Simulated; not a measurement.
# Cu: stress in a strained cell

Aim: deform Cu (zz strain of -2 %) and compute stress, forces and field gradients with LAPW, PAW and all-electron datasets made for the crystal.

Method: DFT PBE, scalar-relativistic.

### Step 1. The starting structure

Symmetry: Fm-3m, No. 225, cubic system. Conventional cell: a = 3.615 Å, b = 3.615 Å, c = 3.615 Å, α = 90.00°, β = 90.00°, γ = 90.00°. Around Cu (site symmetry m-3m) lie 12 Cu at 2.56 Å.

As a file:

```xyz
1
Lattice="0.0000 1.8075 1.8075 1.8075 0.0000 1.8075 1.8075 1.8075 0.0000" Properties=species:S:1:pos:R:3 pbc="T T T"
Cu    0.0000    0.0000    0.0000
```

### Step 2. The deformed structure

Space group Fm-3m before, I4/mmm after.

### Step 3. LAPW, all electrons

input.yaml

```yaml
crystal:
  lattice:
    - [0.0, 1.8075, 1.77135]
    - [1.8075, 0.0, 1.77135]
    - [1.8075, 1.8075, 0.0]
  atoms:
    - { symbol: Cu, position: [0.0, 0.0, 0.0] }
kpoints:
  mp_grid: { grid: [19, 19, 19] }
  band_path:
    path:
      - [0.0, 0.0, 0.0]
      - [0.0, 0.5, 0.5]
      - [0.25, 0.75, 0.5]
      - [0.0, 0.5, 0.0]
      - [0.0, 0.0, 0.0]
      - [0.5, 0.5, 0.0]
      - [0.3801541025, 0.6198458975, 0.0]
      - [-0.3801541025, 0.3801541025, 0.0]
      - [0.0, 0.0, 0.0]
    npoints: 5
scf:
  occupations: { method: fermi_dirac, width: 0.08 }
hamiltonian:
  xc: pbe
  pseudopotentials: { kind: all_electron, lapw: { basis_error: 0.00025 } }
output:
  forces: true
  stress: true
  eigenvalues: true
```

Run with:

```console
$ dft run input.yaml --threads 1 --pin off --max-ram 3072MiB --backend cpu --events-out ev --progress --plain --runs-dir out
```

Standard output (excerpt; [...] marks lines left out):

```text
LAPW: plane waves up to 9.564 Å⁻¹, error target 2.5e-4 eV per atom; small_component_spin mean_spin; Cu in spheres of 1.265 Å, 19 of its electrons in bands, Dirac shells []
[...]
Pseudopotentials: kind: all_electron
Pseudopotential: Cu, LAPW, valence charge 19, Koelling and Harmon's equation, gaussian nucleus
Functional definition: PBE
[...]
Crystal: 1 atoms, lattice volume = 11.574 Å³
Basis set: ecut = 348.50838671281394 eV, 169 PW (Γ), exchange–correlation at level 2
Bands: 14, of which v1, the nominal top of the filled ones, is band 10 counted from 1 (9 counted from 0)
Symmetry: 16 space group operations
Space group: I4/mmm (ITA 139), of the structure as read, at distance tolerance 2.3e-5 Å
k-points: 550 of 6859
[...]
SCF iter   1: F=—  HF=-45035.178725 eV  |F-HF|=—  |Δ(HF+E_count)|=         —  Δρ=4.72e-2  dr2=1.19e-1  ethr=6.27e-4  ⟨swp⟩=2.7  Hψ=55057  notcnv=0
[...]
SCF iter   7: F=-45034.288647 eV  HF=-45034.288647 eV  |F-HF|=2.08e-8  |Δ(HF+E_count)|=   2.37e-8  Δρ=3.26e-6  dr2=8.00e-10  ethr=1.36e-10  ⟨swp⟩=3.0  Hψ=22995  notcnv=0
[...]
NSCF: frozen V_eff on 41 k-points
SCF converged after 7 iterations
Free energy (F): -45034.288647 eV
[...]
E sigma→0 (E₀):  -45034.285166 eV
Entropy (-TS):   -0.006962 eV (-6.962 meV/atom)
Fermi energy:    17.094481 eV
[...]
--- Forces (eV/Å), atoms counted from 1 ---
  atom   1  Cu    -0.00000000     0.00000000    -0.00000000
[...]
--- Stress (GPa, compression-positive) ---
        4.585665       0.000000       0.000000
        0.000000       4.585665       0.000000
        0.000000       0.000000       5.484420
  P = ⅓ Tr σ = 4.8852 GPa (48.852 kbar)
--- Band table (eV; the first three rows and the last of 550) ---
  k-point 0: bands = ["-95.5857", "-52.8945", "-52.8945", "-52.8941", "7.4813", "13.9443", "13.9443", "14.0445", "14.7848", "14.8848", "39.8155", "42.5532", "42.5532", "42.6445"]
[...]
```

Run time: 35 s. Hardware: 1 thread of Intel Xeon Platinum 8488C (Sapphire Rapids), shared host; peak memory 0.74 GiB.

Result: pressure 4.89 GPa; no gap.

### Step 4. PAW on the default files

input.yaml

```yaml
crystal:
  lattice:
    - [0.0, 1.8075, 1.77135]
    - [1.8075, 0.0, 1.77135]
    - [1.8075, 1.8075, 0.0]
  atoms:
    - { symbol: Cu, position: [0.0, 0.0, 0.0] }
kpoints:
  mp_grid: { grid: [19, 19, 19] }
scf:
  occupations: { method: fermi_dirac, width: 0.08 }
hamiltonian:
  xc: pbe
  pseudopotentials: { kind: paw }
output:
  forces: true
  stress: true
  eigenvalues: true
  efg: { contact_densities: true }
```

Run with:

```console
$ dft run input.yaml --threads 1 --pin off --max-ram 3072MiB --backend cpu --events-out ev --progress --plain --runs-dir out
```

Standard output (excerpt; [...] marks lines left out):

```text
[...]
Pseudopotentials: kind: paw
Pseudopotential: Cu, paw, valence charge 19, recommended cutoff 420 eV (normal)
Functional definition: PBE
[...]
Crystal: 1 atoms, lattice volume = 11.574 Å³
Basis set: ecut = 420 eV, 241 PW (Γ), exchange–correlation on 36×36×36 points (8 copies of the dense FFT grid, shifted against one another)
Bands: 14, of which v1, the nominal top of the filled ones, is band 10 counted from 1 (9 counted from 0)
Symmetry: 16 space group operations
Space group: I4/mmm (ITA 139), of the structure as read, at distance tolerance 2.3e-5 Å
k-points: 550 of 6859
[...]
SCF iter   1: F=—  HF=-6625.170247 eV  |F-HF|=—  |Δ(HF+E_count)|=         —  Δρ=7.33e-4  dr2=1.31e-5  ethr=1.77e-3  ⟨swp⟩=5.5  Hψ=38653  notcnv=0
[...]
SCF iter   6: F=-6625.170386 eV  HF=-6625.170386 eV  |F-HF|=9.09e-13  |Δ(HF+E_count)|=  2.02e-10  Δρ=1.26e-7  dr2=7.22e-13  ethr=1.00e-12  ⟨swp⟩=1.5  Hψ=24067  notcnv=0
[...]
SCF converged after 6 iterations
Free energy (F): -6625.170386 eV
[...]
E sigma→0 (E₀):  -6625.166907 eV
Entropy (-TS):   -0.006957 eV (-6.957 meV/atom)
Fermi energy:    17.258368 eV
[...]
--- Forces (eV/Å), atoms counted from 1 ---
  atom   1  Cu     0.00000000     0.00000000     0.00000000
[...]
--- Stress (GPa, compression-positive) ---
        4.615034       0.000000       0.000000
        0.000000       4.615034      -0.000000
        0.000000       0.000000       5.510452
  P = ⅓ Tr σ = 4.9135 GPa (49.135 kbar)
--- PAW observables at the nuclei: V_zz in 10²¹ V/m², potentials from the cell's mean, atoms counted from 1 ---
  atom   1  Cu V_zz =    +0.038868   η = 0.0000   by run symmetry: allowed
            electrostatic potential = -3762.225726 V   contact ρ = 147562.727605 e/Å³
--- Band table (eV; the first three rows and the last of 550) ---
  k-point 0: bands = ["-95.4246", "-52.7311", "-52.7311", "-52.7309", "7.6408", "14.1055", "14.1055", "14.2058", "14.9466", "15.0465", "39.9860", "42.6105", "42.6105", "42.6906"]
[...]
```

Run time: 4.6 s. Hardware: 1 thread of Intel Xeon Platinum 8488C (Sapphire Rapids), shared host; peak memory 0.45 GiB.

This run gives: pressure 4.91 GPa; no gap; Vzz Cu 0.04 (η = 0.00) (10²¹ V/m²).

### Step 5. Datasets made for this crystal

input.yaml, as its differences from that of step 4:

```diff
@@ -13,3 +13,3 @@
   xc: pbe
-  pseudopotentials: { kind: paw }
+  pseudopotentials: { kind: all_electron, datasets: crystal }
 output:
```

Run with:

```console
$ dft run input.yaml --threads 1 --pin off --max-ram 3072MiB --backend cpu --events-out ev --progress --plain --runs-dir out
```

Standard output (excerpt; [...] marks lines left out):

```text
[...]
Pseudopotentials: kind: all_electron
Pseudopotential: Cu, paw, valence charge 19, recommended cutoff 300 eV (normal), Koelling and Harmon's equation, gaussian nucleus
Functional definition: PBE
[...]
Crystal: 1 atoms, lattice volume = 11.574 Å³
Basis set: ecut = 300 eV, 137 PW (Γ), exchange–correlation on 30×30×30 points (8 copies of the dense FFT grid, shifted against one another)
Bands: 10, of which v1, the nominal top of the filled ones, is band 6 counted from 1 (5 counted from 0)
Symmetry: 16 space group operations
Space group: I4/mmm (ITA 139), of the structure as read, at distance tolerance 2.3e-5 Å
k-points: 550 of 6859
[...]
SCF iter   1: F=—  HF=-45035.139343 eV  |F-HF|=—  |Δ(HF+E_count)|=         —  Δρ=1.90e-1  dr2=3.26e0  ethr=2.94e-2  ⟨swp⟩=2.0  Hψ=31816  notcnv=0
[...]
Fermi energy:    17.094554 eV
[...]
  The terms above E_closure are by the made datasets' own strengths, without shells solved beside the bands.
--- Forces (eV/Å), atoms counted from 1 ---
  atom   1  Cu     0.00000000     0.00000000     0.00000000
[...]
--- Stress (GPa, compression-positive) ---
        4.587371       0.000000       0.000000
        0.000000       4.587371      -0.000000
        0.000000       0.000000       5.487183
  P = ⅓ Tr σ = 4.8873 GPa (48.873 kbar)
  It holds what live shells' own plane waves past their cutoff add
--- PAW observables at the nuclei: V_zz in 10²¹ V/m², potentials from the cell's mean, atoms counted from 1 ---
  atom   1  Cu V_zz =    +0.027132   η = 0.0000   by run symmetry: allowed
            electrostatic potential = -3762.103931 V   contact ρ = 147634.471561 e/Å³
--- Band table (eV; the first three rows and the last of 550) ---
  k-point 0: bands = ["7.4813", "13.9445", "13.9445", "14.0446", "14.7848", "14.8848", "39.8155", "42.5531"]
[...]
```

It took 19 s on 1 thread of Intel Xeon Platinum 8488C (Sapphire Rapids), shared host; peak memory 0.6 GiB.

In short: pressure 4.89 GPa; no gap; Vzz Cu 0.03 (η = 0.00) (10²¹ V/m²).

### Step 6. Side by side

Stress (GPa, compression positive):

```
          method    xx    yy    zz    yz    xz    xy
            LAPW  4.59  4.59  5.48  0.00  0.00  0.00
             PAW  4.62  4.62  5.51  0.00  0.00  0.00
crystal datasets  4.59  4.59  5.49  0.00  0.00  0.00
```

| method | pressure (GPa) | Vzz Cu (10²¹ V/m²) | SCF cycles, all passes |
| --- | --- | --- | --- |
| LAPW | 4.89 | – | 7 |
| PAW | 4.91 | 0.04 | 6 |
| crystal datasets | 4.89 | 0.03 | 9 |

### Step 7. Outcome

| quantity | value |
| --- | --- |
| pressure | LAPW 4.89, PAW 4.91, crystal datasets 4.89 GPa |
| largest shear or deviatoric stress (LAPW) | 0.60 GPa |

In words: The largest part of the stress beyond the pressure is 0.60 GPa in size, in the zz component. No run of the undeformed cell stands beside it, so the pressure holds what the given cell had before the change. PAW: stress within 0.03 GPa of LAPW. Crystal datasets: stress within 0.01 GPa of LAPW.
